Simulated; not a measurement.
# BiPbCl5: a closer look at a trial structure

The task, for BiPbCl5: compute bands, density of states and charges and locate the band edges and the effective masses.

Computed with an electronic-structure code (DFT PBE, scalar-relativistic, plane waves, PAW, unless a step's input says otherwise).

1 further run of the same task is left out (set aside as unsound or not needed).

## Step 1: The system as given

Symmetry: P1, No. 1, triclinic system. The conventional cell has a = 4.353 Å, b = 6.057 Å, c = 9.127 Å, α = 92.64°, β = 90.03°, γ = 90.47°. Bi (site symmetry 1) has 6 Cl at 2.50 to 2.98 Å as nearest neighbours. Around Pb (site symmetry 1) lie 5 Cl at 2.77 to 3.10 Å. Cl (site symmetry 1) has 1 Bi at 2.50 Å as nearest neighbours. Around Cl (site symmetry 1) lie 1 Bi at 2.72 Å and 2 Pb at 3.08 to 3.10 Å. Cl (site symmetry 1) is surrounded by 2 Bi at 2.82 to 2.83 Å. Around Cl (site symmetry 1) lie 1 Pb at 2.78 Å and 2 Bi at 2.97 to 2.98 Å. Cl (site symmetry 1) is surrounded by 2 Pb at 2.77 to 2.79 Å.

As a file:

```cif
data_structure
_symmetry_space_group_name_H-M 'P 1'
_symmetry_Int_Tables_number 1
_cell_length_a 4.3528
_cell_length_b 6.0574
_cell_length_c 9.1267
_cell_angle_alpha 92.644
_cell_angle_beta 90.032
_cell_angle_gamma 90.468
_cell_volume 240.38
loop_
_atom_site_label
_atom_site_type_symbol
_atom_site_fract_x
_atom_site_fract_y
_atom_site_fract_z
_atom_site_occupancy
Bi1 Bi 0.00078 0.77799 0.48810 1
Pb1 Pb 0.49847 0.81994 0.92961 1
Cl1 Cl 0.99772 0.38987 0.38305 1
Cl2 Cl 0.99753 0.57252 0.74657 1
Cl3 Cl 0.50047 0.84118 0.29726 1
Cl4 Cl 0.50183 0.00739 0.65744 1
Cl5 Cl 0.00320 0.09112 0.99797 1
```

It is the end of an earlier relaxation with the same method, from a database cell with other species swapped in; it needn't be the stable form of this composition. At a tolerance of 0.02 Å it has space group P1 (No. 1); it has 34.34 Å³/atom, an uncorrected energy of -1.03 eV/atom over the elements.

## Step 2: Static run: bands, density of states and charges

The input, input.yaml:

```yaml
crystal:
  lattice:
    - [4.3528087455, 0.0028113694, -0.0002282609]
    - [-0.0534262109, 6.0571579786, 0.0012961742]
    - [-0.0042971801, -0.4229652885, 9.1168432048]
  atoms:
    - { symbol: Bi, position: [0.000781651, 0.7779929583, 0.4880975323] }
    - { symbol: Pb, position: [0.4984720478, 0.8199408935, 0.9296111142] }
    - { symbol: Cl, position: [0.9977168647, 0.3898652787, 0.3830495372] }
    - { symbol: Cl, position: [0.9975337889, 0.5725151056, 0.7465709208] }
    - { symbol: Cl, position: [0.5004695058, 0.8411777578, 0.2972610079] }
    - { symbol: Cl, position: [0.5018305679, 0.0073854517, 0.6574373771] }
    - { symbol: Cl, position: [0.0031955739, 0.0911225544, 0.9979725106] }
basis:
  ecutwfc: 420
kpoints:
  mp_grid: { grid: [6, 4, 4] }
  band_path:
    path:
      - [[0.0, 0.0, 0.0], [-0.5, 0.0, 0.0]]
      - [[0.0, 0.0, -0.5], [0.0, 0.0, 0.0], [0.0, -0.5, 0.0]]
      - [[0.5, -0.5, 0.5], [0.0, 0.0, 0.0], [0.0, -0.5, 0.5]]
      - [[0.5, -0.5, 0.0], [0.0, 0.0, 0.0], [-0.5, 0.0, 0.5]]
    npoints: 14
hamiltonian:
  xc: pbe
scf:
  occupations: { method: gaussian, width: 0.02 }
  n_extra_bands: 17
output:
  forces: true
  stress: true
  eigenvalues: true
  populations: true
  dos: { projected: true, de: 0.02, nscf_kmesh: { grid: [9, 6, 6] } }
  bader: true
  write_density: true
  write_potential: true
  elf: true
  volumetric_format: npy
```

Run with:

```sh
$ dft run input.yaml --threads 1 --pin off --max-ram 2560MiB --backend cpu --events-out ev --progress --plain --runs-dir out
```

Standard output:

```text
Warning: RAYON_NUM_THREADS=1 ignored (pool sized by the plan → 1); use --threads N
scf.n_extra_bands = 17 over 32 filled bands (N_el = 64.0): the run solves 49 bands
Engine: dft, aarch64-unknown-linux-gnu
Pseudopotentials: kind: paw
Pseudopotential: Bi, paw, valence charge 15, recommended cutoff 420 eV (normal), Bi.paw
Pseudopotential: Pb, paw, valence charge 14, recommended cutoff 420 eV (normal), Pb.paw
Pseudopotential: Cl, paw, valence charge 7, recommended cutoff 420 eV (normal), Cl.paw
Functional definition: PBE
  parameter kappa = 0.804
  parameter beta = 0.06672455060314922
  exchange = pbe_x(kappa = kappa, mu = beta*pi^2/3)
  correlation = pbe_c(beta = beta)
Crystal: 7 atoms, lattice volume = 240.375 Å³
Basis set: ecut = 420 eV, 4693 PW (Γ), exchange–correlation on 60×90×128 points (8 copies of the dense FFT grid, shifted against one another)
Bands: 49, of which v1, the nominal top of the filled ones, is band 32 counted from 1 (31 counted from 0)
Symmetry: 1 space group operations
Space group: P1 (ITA 1), of the structure as read, at distance tolerance 6.2e-5 Å
k-points: 52 of 96 (time reversal used)
Non-local potential: Bi, projectors of the file, l = 0: 2, l = 1: 2, l = 2: 2, l = 3: 2
Non-local potential: Pb, projectors of the file, l = 0: 2, l = 1: 2, l = 2: 2, l = 3: 2
Non-local potential: Cl, projectors of the file, l = 0: 2, l = 1: 2, l = 2: 2
PAW form: soft (Blöchl's): semilocal exchange-correlation on the pseudo side does not see the compensation charge
PAW one-centre angular grid: Bi, 590 points (default); XC on 64 Gauss nodes
PAW one-centre angular grid: Pb, 590 points (default); XC on 64 Gauss nodes
PAW one-centre angular grid: Cl, 110 points (default); XC on 64 Gauss nodes
Initial density: superposition of atomic densities (neutral atoms: chi_scale 0, normalization atom), corrected by the library's trained network
Initial wavefunctions: pseudopotential atomic-orbital guess
Functional: x = pbe(κ = 0.804, μ = 0.2195149727645171), c = pbe(β = 0.06672455060314922)
SCF iter   1: F=—  HF=-29707.429831 eV  |F-HF|=—  |Δ(HF+E_count)|=         —  Δρ=1.49e-3  dr2=1.44e-2  ethr=1.77e-3  ⟨swp⟩=8.3  Hψ=13737  notcnv=0  defer=266
preconditioner: auto → Resta (q_TF=auto, 2.188 Å⁻¹)  ε∞=2.5  [insulator: Δε(μ)=3.266 eV  Ē_g=14.504 eV  σ=0.020 eV  W_gap=1.00  n_scr=42 (ndim 8)  ℏωp=17.6 eV  f_vac=0.180  D(μ)=0.00/eV (n_scr^D=0)  ε∞_Penn≈2.5]
SCF iter   2: F=—  HF=-29707.426837 eV  |F-HF|=—  |Δ(HF+E_count)|=   2.99e-3  Δρ=6.57e-4  dr2=1.42e-3  ethr=2.25e-5  ⟨swp⟩=2.9  Hψ=5088  notcnv=0  defer=572
SCF iter   3: F=—  HF=-29707.427005 eV  |F-HF|=—  |Δ(HF+E_count)|=   1.68e-4  Δρ=2.94e-4  dr2=3.18e-4  ethr=2.21e-6  ⟨swp⟩=2.5  Hψ=3009  notcnv=0  defer=572
SCF iter   4: F=—  HF=-29707.427128 eV  |F-HF|=—  |Δ(HF+E_count)|=   1.23e-4  Δρ=8.60e-5  dr2=3.78e-5  ethr=4.97e-7  ⟨swp⟩=2.0  Hψ=2756  notcnv=0  defer=572
SCF iter   5: F=—  HF=-29707.427186 eV  |F-HF|=—  |Δ(HF+E_count)|=   5.76e-5  Δρ=3.11e-5  dr2=3.30e-6  ethr=5.91e-8  ⟨swp⟩=2.0  Hψ=2760  notcnv=0  defer=572
SCF iter   6: F=—  HF=-29707.427188 eV  |F-HF|=—  |Δ(HF+E_count)|=   2.52e-6  Δρ=9.50e-6  dr2=3.20e-7  ethr=5.15e-9  ⟨swp⟩=2.0  Hψ=2799  notcnv=0  defer=572
SCF iter   7: F=-29707.427189 eV  HF=-29707.427189 eV  |F-HF|=3.30e-9  |Δ(HF+E_count)|=   3.04e-7  Δρ=2.99e-6  dr2=3.36e-8  ethr=1.56e-10  ⟨swp⟩=20.7  Hψ=22893  notcnv=0
SCF 1 converged in 7 iterations: F = -29707.427189 eV  dr2 = 3.36e-8
NSCF: frozen V_eff on 102 k-points
NSCF: frozen V_eff on 164 k-points
SCF converged after 7 iterations
Free energy (F): -29707.427189 eV
Harris-Foulkes:  -29707.427189 eV  (|F-HF|=3.30e-9)
Internal energy: -29707.427189 eV  (E = F + TS)
E sigma→0 (E₀):  -29707.427189 eV
Fermi energy:    3.083082 eV
--- Per-component energies (eV) ---
  E_band       = -481.418135
  E_kinetic    = 1387.649096
  E_local      = -5327.288346  (includes V_loc(G=0)·N_el)
  E_nonlocal   = 1055.837783
  E_hartree    = 1943.128517
  E_xc         = -906.636252
  E_vxc        = -884.473887  (∫ρ·V_xc dr)
  E_paw        = -24361.277765  (= ΣΔE_a)
  E_vpaw       = -599.399645  (= ΣTr[D̂ρ^β])
  E_aug_tail   = 0.000076  (compensation charges beyond the density's cutoff)
  E_ewald      = -3498.840298
  E_smearing   = -0.000000  (= −TS)
  E_closure    = -0.000000  (closes the sum)
  Σ components = -29707.427189   (vs F -29707.427189, Δ=0.00e0)
--- Forces (eV/Å), atoms counted from 1 ---
  atom   1  Bi    -0.00376737     0.00028233    -0.00050757
  atom   2  Pb     0.00660029    -0.00278334     0.00689058
  atom   3  Cl     0.00015339     0.00008122     0.00081073
  atom   4  Cl    -0.00089061    -0.00134025    -0.00128172
  atom   5  Cl     0.00169799     0.00081762    -0.00188112
  atom   6  Cl     0.00094986     0.00082744    -0.00400189
  atom   7  Cl    -0.00475000     0.00206760    -0.00004522
  max |Σ_I F_I| component: 4.74e-5 eV/Å
--- Stress (GPa, compression-positive) ---
        0.006817       0.008359      -0.000545
        0.008359       0.011140       0.000892
       -0.000545       0.000892      -0.009302
  P = ⅓ Tr σ = 0.0029 GPa (0.029 kbar)
--- Band table (eV; the first three rows and the last of 52) ---
  k-point 0: bands = ["-20.7251", "-20.7014", "-20.6601", "-20.6433", "-20.6165", "-13.8920", "-13.7971", "-13.7814", "-13.7776", "-13.7542", "-12.5147", "-11.8988", "-11.5735", "-11.3389", "-11.2578", "-7.3164", "-4.5690", "-1.3896", "-1.0926", "-1.0532", "-0.4498", "-0.1832", "-0.0342", "0.2173", "0.4000", "0.6585", "0.6879", "0.8381", "0.9159", "1.1516", "1.1750", "1.3791", "4.8549", "5.1933", "5.5694", "6.0017", "6.3724", "7.1949", "8.6457", "9.6645", "10.1758", "10.5431", "11.3328", "11.7034", "11.9389", "12.2135", "12.2352", "12.4402", "12.5835"]
  k-point 1: bands = ["-20.7251", "-20.7014", "-20.6601", "-20.6433", "-20.6165", "-13.8913", "-13.7968", "-13.7814", "-13.7777", "-13.7542", "-12.5079", "-11.9271", "-11.5722", "-11.3156", "-11.2605", "-7.3103", "-4.5823", "-1.4474", "-1.0784", "-1.0701", "-0.3725", "-0.2711", "-0.0087", "0.2912", "0.4245", "0.5950", "0.6560", "0.8737", "0.9514", "1.1514", "1.1954", "1.4017", "4.7761", "5.2013", "5.5025", "6.0438", "6.3069", "7.1658", "8.8907", "9.6451", "10.1327", "10.5448", "11.4067", "11.6327", "11.8743", "12.0918", "12.2317", "12.2957", "12.5185"]
  k-point 2: bands = ["-20.7251", "-20.7014", "-20.6602", "-20.6433", "-20.6165", "-13.8907", "-13.7966", "-13.7814", "-13.7777", "-13.7542", "-12.5007", "-11.9540", "-11.5716", "-11.2868", "-11.2698", "-7.3042", "-4.5958", "-1.5037", "-1.0883", "-1.0466", "-0.3453", "-0.2908", "-0.0153", "0.3497", "0.4419", "0.5235", "0.6511", "0.9175", "1.0007", "1.1513", "1.2109", "1.4086", "4.6980", "5.2095", "5.4432", "6.0394", "6.2887", "7.1367", "9.2325", "9.4727", "10.3483", "10.4055", "11.2239", "11.5609", "11.9565", "12.0169", "12.0920", "12.3348", "12.5923"]
  k-point 51: bands = ["-20.7117", "-20.7095", "-20.6575", "-20.6499", "-20.6157", "-13.8925", "-13.8531", "-13.7905", "-13.7714", "-13.7409", "-11.9213", "-11.8786", "-11.6320", "-11.3801", "-11.1097", "-7.8094", "-5.0295", "-1.7411", "-1.7272", "-1.2264", "-1.0062", "-0.4031", "-0.2725", "0.3618", "0.5344", "0.5446", "0.6109", "0.7603", "1.1651", "1.1997", "1.2559", "1.4676", "4.8695", "5.4455", "6.3795", "6.3933", "6.8079", "7.2324", "9.7463", "10.3384", "10.7179", "11.0725", "11.1203", "11.3022", "11.4061", "11.9483", "12.0453", "12.2572", "13.0237"]
--- Löwdin populations: 7 sites ---
  site symbol       q [e]
     0     Bi     13.8068
     1     Pb     13.1774
     2     Cl      7.3542
     3     Cl      7.3583
     4     Cl      7.3626
     5     Cl      7.3454
     6     Cl      7.3721
  spilling = 0.003487 (of n_electrons = 64.000000)
--- Bader charges: 7 sites ---
  site symbol  charge [e]  shift [e]
     0     Bi      1.6560     0.0009
     1     Pb      1.2730     0.0000
     2     Cl     -0.5289     0.0008
     3     Cl     -0.6052     0.0001
     4     Cl     -0.5930     0.0000
     5     Cl     -0.5927     0.0000
     6     Cl     -0.6091     0.0000
  estimated error of the sums over rays = 1.6e-4 e
```

It took 5.1 min on 1 thread of Arm Neoverse V2, shared host; peak memory 1.2 GiB.

Per atom:

| atom | Löwdin electrons | Bader charge (e) | Bader volume (Å³) |
| --- | --- | --- | --- |
| Bi1 | 13.81 | +1.66 | 23.3 |
| Pb2 | 13.18 | +1.27 | 27.5 |
| Cl3 | 7.35 | -0.53 | 36.9 |
| Cl4 | 7.36 | -0.61 | 33.2 |
| Cl5 | 7.36 | -0.59 | 33.2 |
| Cl6 | 7.35 | -0.59 | 32.1 |
| Cl7 | 7.37 | -0.61 | 35.4 |

The Löwdin counts miss 0.22 of the 64 electrons, which the atomic orbitals do not span, so they are no charges.

From bands.tsv, the levels nearest the gap at the path's corners, in eV from the valence-band top:

```
point  band 29  band 30  band 31  band 32  band 33  band 34  band 35  band 36
    Γ    -0.55    -0.32    -0.29    -0.09     3.39     3.72     4.10     4.53
    X    -0.49    -0.38    -0.29    -0.14     3.55     4.15     4.90     5.13
    Y    -0.47    -0.32    -0.26    -0.06     3.23     3.74     3.97     4.57
    Γ    -0.55    -0.32    -0.29    -0.09     3.39     3.72     4.10     4.53
    Z    -0.43    -0.39    -0.26    -0.12     3.33     3.71     3.89     4.12
   R2    -0.30    -0.27    -0.21     0.00     3.40     3.98     4.91     4.92
    Γ    -0.55    -0.32    -0.29    -0.09     3.39     3.72     4.10     4.53
   T2    -0.43    -0.40    -0.31    -0.14     3.29     3.75     3.86     4.27
   U2    -0.43    -0.38    -0.35    -0.17     3.51     3.97     4.93     4.97
    Γ    -0.55    -0.32    -0.29    -0.09     3.39     3.72     4.10     4.53
   V2    -0.59    -0.34    -0.28    -0.23     3.55     4.40     4.87     4.96
```

Highest filled and lowest empty level along the path:

```
distance (1/Å)  highest filled (eV)  lowest empty (eV)
          0.00                -0.09               3.39
          0.21                -0.07               3.54
          0.41                -0.11               3.43
          0.62                -0.15               3.52
          0.75                -0.06               3.23
          0.84                -0.06               3.27
          0.94                -0.07               3.34
          1.04                -0.09               3.38
          1.18                -0.08               3.37
          1.33                -0.08               3.34
          1.47                -0.10               3.33
          1.59                 0.00               3.40
          1.85                -0.09               3.45
          2.12                -0.08               3.43
          2.39                -0.09               3.42
          2.61                -0.10               3.37
          2.79                -0.14               3.29
          2.96                -0.16               3.28
          3.14                -0.14               3.29
          3.33                -0.14               3.47
          3.58                -0.05               3.40
          3.83                -0.07               3.47
          4.08                -0.09               3.40
          4.31                -0.05               3.52
          4.54                -0.10               3.52
          4.77                -0.22               3.55
```

Counts of states by energy window (eV from the valence-band top), total and by projection:

| from | to | total | Bi 6p | Pb 6s | Pb 6p | Cl 3p |
| --- | --- | --- | --- | --- | --- | --- |
| -6 | -5 | 0.00 | 0.00 | 0.00 | 0.00 | 0.00 |
| -5 | -4 | 0.00 | 0.00 | 0.00 | 0.00 | 0.00 |
| -4 | -3 | 1.70 | 0.44 | 0.00 | 0.04 | 1.18 |
| -3 | -2 | 5.54 | 0.88 | 0.01 | 0.32 | 4.19 |
| -2 | -1 | 8.75 | 0.12 | 0.04 | 0.49 | 7.96 |
| -1 | 0 | 13.85 | 0.09 | 0.28 | 0.13 | 13.04 |
| 0 | 1 | 0.15 | 0.00 | 0.01 | 0.00 | 0.13 |
| 1 | 2 | 0.00 | 0.00 | 0.00 | 0.00 | 0.00 |
| 2 | 3 | 0.00 | 0.00 | 0.00 | 0.00 | 0.00 |
| 3 | 4 | 3.59 | 2.07 | 0.01 | 0.42 | 0.82 |
| 4 | 5 | 4.47 | 1.38 | 0.01 | 1.77 | 0.93 |
| 5 | 6 | 3.93 | 0.46 | 0.01 | 2.34 | 0.82 |
| 6 | 7 | 0.00 | 0.00 | 0.00 | 0.00 | 0.00 |
| 7 | 8 | 0.37 | 0.00 | 0.00 | 0.00 | 0.00 |
| 8 | 9 | 5.25 | 0.03 | 0.00 | 0.05 | 0.04 |

A further 34 or so states lie below the table's range.

Density in a lattice plane of the grid's cell (edges 6.06 and 9.13 Å, at 0.001 of the third edge), which holds Bi and Cl.

Values in e/Å³, 12 rows by 8 columns:
```
0.77 1.14 0.21 0.03 0.04 0.07 0.04 0.12
0.07 0.08 0.03 0.08 0.67 0.95 0.19 0.04
0.01 0.01 0.01 0.25 1.62 1.19 0.43 0.03
0.02 0.01 0.01 0.12 0.96 1.10 0.25 0.06
0.08 0.01 0.01 0.04 0.11 0.29 1.11 0.61
0.17 0.02 0.12 0.40 0.30 0.95 7.35 3.95
0.09 0.05 0.72 1.24 1.36 0.56 3.04 1.11
0.02 0.04 0.60 1.65 1.01 0.14 0.13 0.08
0.01 0.01 0.08 0.24 0.12 0.02 0.02 0.01
0.05 0.07 0.03 0.02 0.01 0.00 0.01 0.01
0.60 1.08 0.23 0.02 0.00 0.00 0.01 0.07
1.76 0.51 0.62 0.03 0.00 0.01 0.02 0.19
```
Columns run along the first of these edges and rows up along the second, over one cell in 8 and 12 even steps from the bottom left corner. Atoms in the plane (fractional): Bi at (0.78, 0.49), Cl at (0.39, 0.38), Cl at (0.57, 0.75), Cl at (0.09, 1.00).

ELF in the same plane.

Ten even steps from ' ' (0.00) to '@' (0.89):
```
@@%%%%@@@@**              ..++%%
@@@@@@@@##..  ..==++++--    ::**
++####++..  ::**%%@@@@%%++    ::
  ....    ..##@@@@%%@@@@%%--    
          ==%%@@%%--**@@%%==    
          ==%%@@@@##%%@@##::    
          ..++%%@@@@%%**--....  
..            ..--==------====--
==      ..::::......--==----++++
++..  ::##%%@@%%++----::::..--**
==    **@@@@@@@@%%++----....==++
::  ..##@@%%==++%%##--====++++==
    ..##@@%%**%%@@##--::----::..
      ==%%@@@@@@@@**::          
      ..==##%%%%##--            
          ..::--::              
++####==..                    ::
@@@@@@@@##==                --##
@@@@@@@@@@##--            ::**@@
%%--==@@@@##--            ..**@@
```
Columns run along the first of these edges and rows up along the second, over one cell in 16 and 20 even steps from the bottom left corner. Atoms in the plane (fractional): Bi at (0.78, 0.49), Cl at (0.39, 0.38), Cl at (0.57, 0.75), Cl at (0.09, 1.00).

Both are smooth fields of the valence electrons: close to the nuclei they are not physical.

The highest ELF values outside the cores: 0.90 in the shell around Cl, 0.8 Å from Cl; 0.90 beside Cl, off the lines to its neighbours, 0.8 Å from Cl; 0.52 beside Pb, off the lines to its neighbours, 1.4 Å from Pb.

## Step 3: Seeking the band edges over the whole zone

The input, input.yaml:

```yaml
crystal:
  lattice:
    - [4.3528087455, 0.0028113694, -0.0002282609]
    - [-0.0534262109, 6.0571579786, 0.0012961742]
    - [-0.0042971801, -0.4229652885, 9.1168432048]
  atoms:
    - { symbol: Bi, position: [0.000781651, 0.7779929583, 0.4880975323] }
    - { symbol: Pb, position: [0.4984720478, 0.8199408935, 0.9296111142] }
    - { symbol: Cl, position: [0.9977168647, 0.3898652787, 0.3830495372] }
    - { symbol: Cl, position: [0.9975337889, 0.5725151056, 0.7465709208] }
    - { symbol: Cl, position: [0.5004695058, 0.8411777578, 0.2972610079] }
    - { symbol: Cl, position: [0.5018305679, 0.0073854517, 0.6574373771] }
    - { symbol: Cl, position: [0.0031955739, 0.0911225544, 0.9979725106] }
basis:
  ecutwfc: 420
kpoints:
  mp_grid: { grid: [6, 4, 4] }
  band_path: { path: [VBM, CBM], npoints: 2 }
hamiltonian:
  xc: pbe
scf:
  occupations: { method: gaussian, width: 0.02 }
output:
  forces: false
  stress: false
  eigenvalues: true
checkpoint:
  read: start.run
  write: ck
  compress: false
  write_wavefunctions: false
  write_every: 100000
```

Run with:

```sh
$ dft run input.yaml --threads 1 --pin off --max-ram 2560MiB --backend cpu --events-out ev --progress --plain --runs-dir out
```

Standard output:

```text
Warning: checkpoint.read: basis.xc_grid differs: saved 2, current 1 (points along each axis for each point of the dense box; where the key is left out runs that use forces, runs that use the stress, dielectric runs by a finite field, finite-displacement phonons, runs of phonons.displacement_patterns under a GGA or a meta-GGA, phonons by method: dfpt, dielectric runs by the response, runs on support functions, runs on PAW files under a meta-GGA or a hybrid on one, runs at kind: all_electron or under a hybrid on a GGA, runs under a text's formulas of a gradient, and runs on PAW files that evaluate rPW86 or Becke's exchange or LYP's correlation can take a finer level, which can go by the root key accuracy; a number is taken as typed: the saved number, typed, holds this deck to the state's level, where the deck is accepted there); the SCF iterates at this deck's level from the saved density; a trajectory continued from that state goes on on another energy surface; basis.xc_grid: 2, typed and accepted, keeps it on the saved one
Warning: RAYON_NUM_THREADS=1 ignored (pool sized by the plan → 1); use --threads N
Engine: dft, aarch64-unknown-linux-gnu
Pseudopotentials: kind: paw
Pseudopotential: Bi, paw, valence charge 15, recommended cutoff 420 eV (normal), Bi.paw
Pseudopotential: Pb, paw, valence charge 14, recommended cutoff 420 eV (normal), Pb.paw
Pseudopotential: Cl, paw, valence charge 7, recommended cutoff 420 eV (normal), Cl.paw
Functional definition: PBE
  parameter kappa = 0.804
  parameter beta = 0.06672455060314922
  exchange = pbe_x(kappa = kappa, mu = beta*pi^2/3)
  correlation = pbe_c(beta = beta)
Crystal: 7 atoms, lattice volume = 240.375 Å³
Basis set: ecut = 420 eV, 4693 PW (Γ)
Bands: 39, of which v1, the nominal top of the filled ones, is band 32 counted from 1 (31 counted from 0)
Symmetry: 1 space group operations
Space group: P1 (ITA 1), of the structure as read, at distance tolerance 6.2e-5 Å
k-points: 52 of 96 (time reversal used)
Non-local potential: Bi, projectors of the file, l = 0: 2, l = 1: 2, l = 2: 2, l = 3: 2
Non-local potential: Pb, projectors of the file, l = 0: 2, l = 1: 2, l = 2: 2, l = 3: 2
Non-local potential: Cl, projectors of the file, l = 0: 2, l = 1: 2, l = 2: 2
PAW form: soft (Blöchl's): semilocal exchange-correlation on the pseudo side does not see the compensation charge
PAW one-centre angular grid: Bi, 590 points (default); XC on 64 Gauss nodes
PAW one-centre angular grid: Pb, 590 points (default); XC on 64 Gauss nodes
PAW one-centre angular grid: Cl, 110 points (default); XC on 64 Gauss nodes
Initial density: read from a saved state, or passed on in memory by an earlier SCF of this step, an earlier step, the calling program or the single point that the run made first
Initial wavefunctions: pseudopotential atomic-orbital guess
Functional: x = pbe(κ = 0.804, μ = 0.2195149727645171), c = pbe(β = 0.06672455060314922)
iter 1 solved again at ethr=8.95e-8 eV; its pass at ethr=3.10e-3 eV (dr2=5.73e-5 eV) is discarded
SCF iter   1: F=—  HF=-29707.427287 eV  |F-HF|=—  |Δ(HF+E_count)|=         —  Δρ=3.18e-6  dr2=3.58e-8  ethr=8.95e-8  ⟨swp⟩=3.7  Hψ=17114  notcnv=0
preconditioner: auto → Resta (q_TF=auto, 2.188 Å⁻¹)  ε∞=3.3  [insulator: Δε(μ)=3.230 eV  Ē_g=11.629 eV  σ=0.020 eV  W_gap=1.00  n_scr=42 (ndim 8)  ℏωp=17.6 eV  f_vac=0.180  D(μ)=0.00/eV (n_scr^D=0)  ε∞_Penn≈3.3]
SCF iter   2: F=-29707.427287 eV  HF=-29707.427287 eV  |F-HF|=1.13e-8  |Δ(HF+E_count)|=   7.05e-9  Δρ=1.36e-6  dr2=6.45e-9  ethr=5.59e-11  ⟨swp⟩=7.6  Hψ=7619  notcnv=0
SCF 1 converged in 2 iterations: F = -29707.427287 eV  dr2 = 6.45e-9
NSCF: frozen V_eff on 112 k-points
NSCF: frozen V_eff on 112 k-points
NSCF: frozen V_eff on 112 k-points
NSCF: frozen V_eff on 112 k-points
NSCF: frozen V_eff on 112 k-points
```

Wall time 3.1 min (1 thread of Arm Neoverse V2, shared host).

start.run is the saved state of the run that this one goes on from.

The run hit its time limit, so its numbers aren't used.

(Continued in part 2 of 2.)
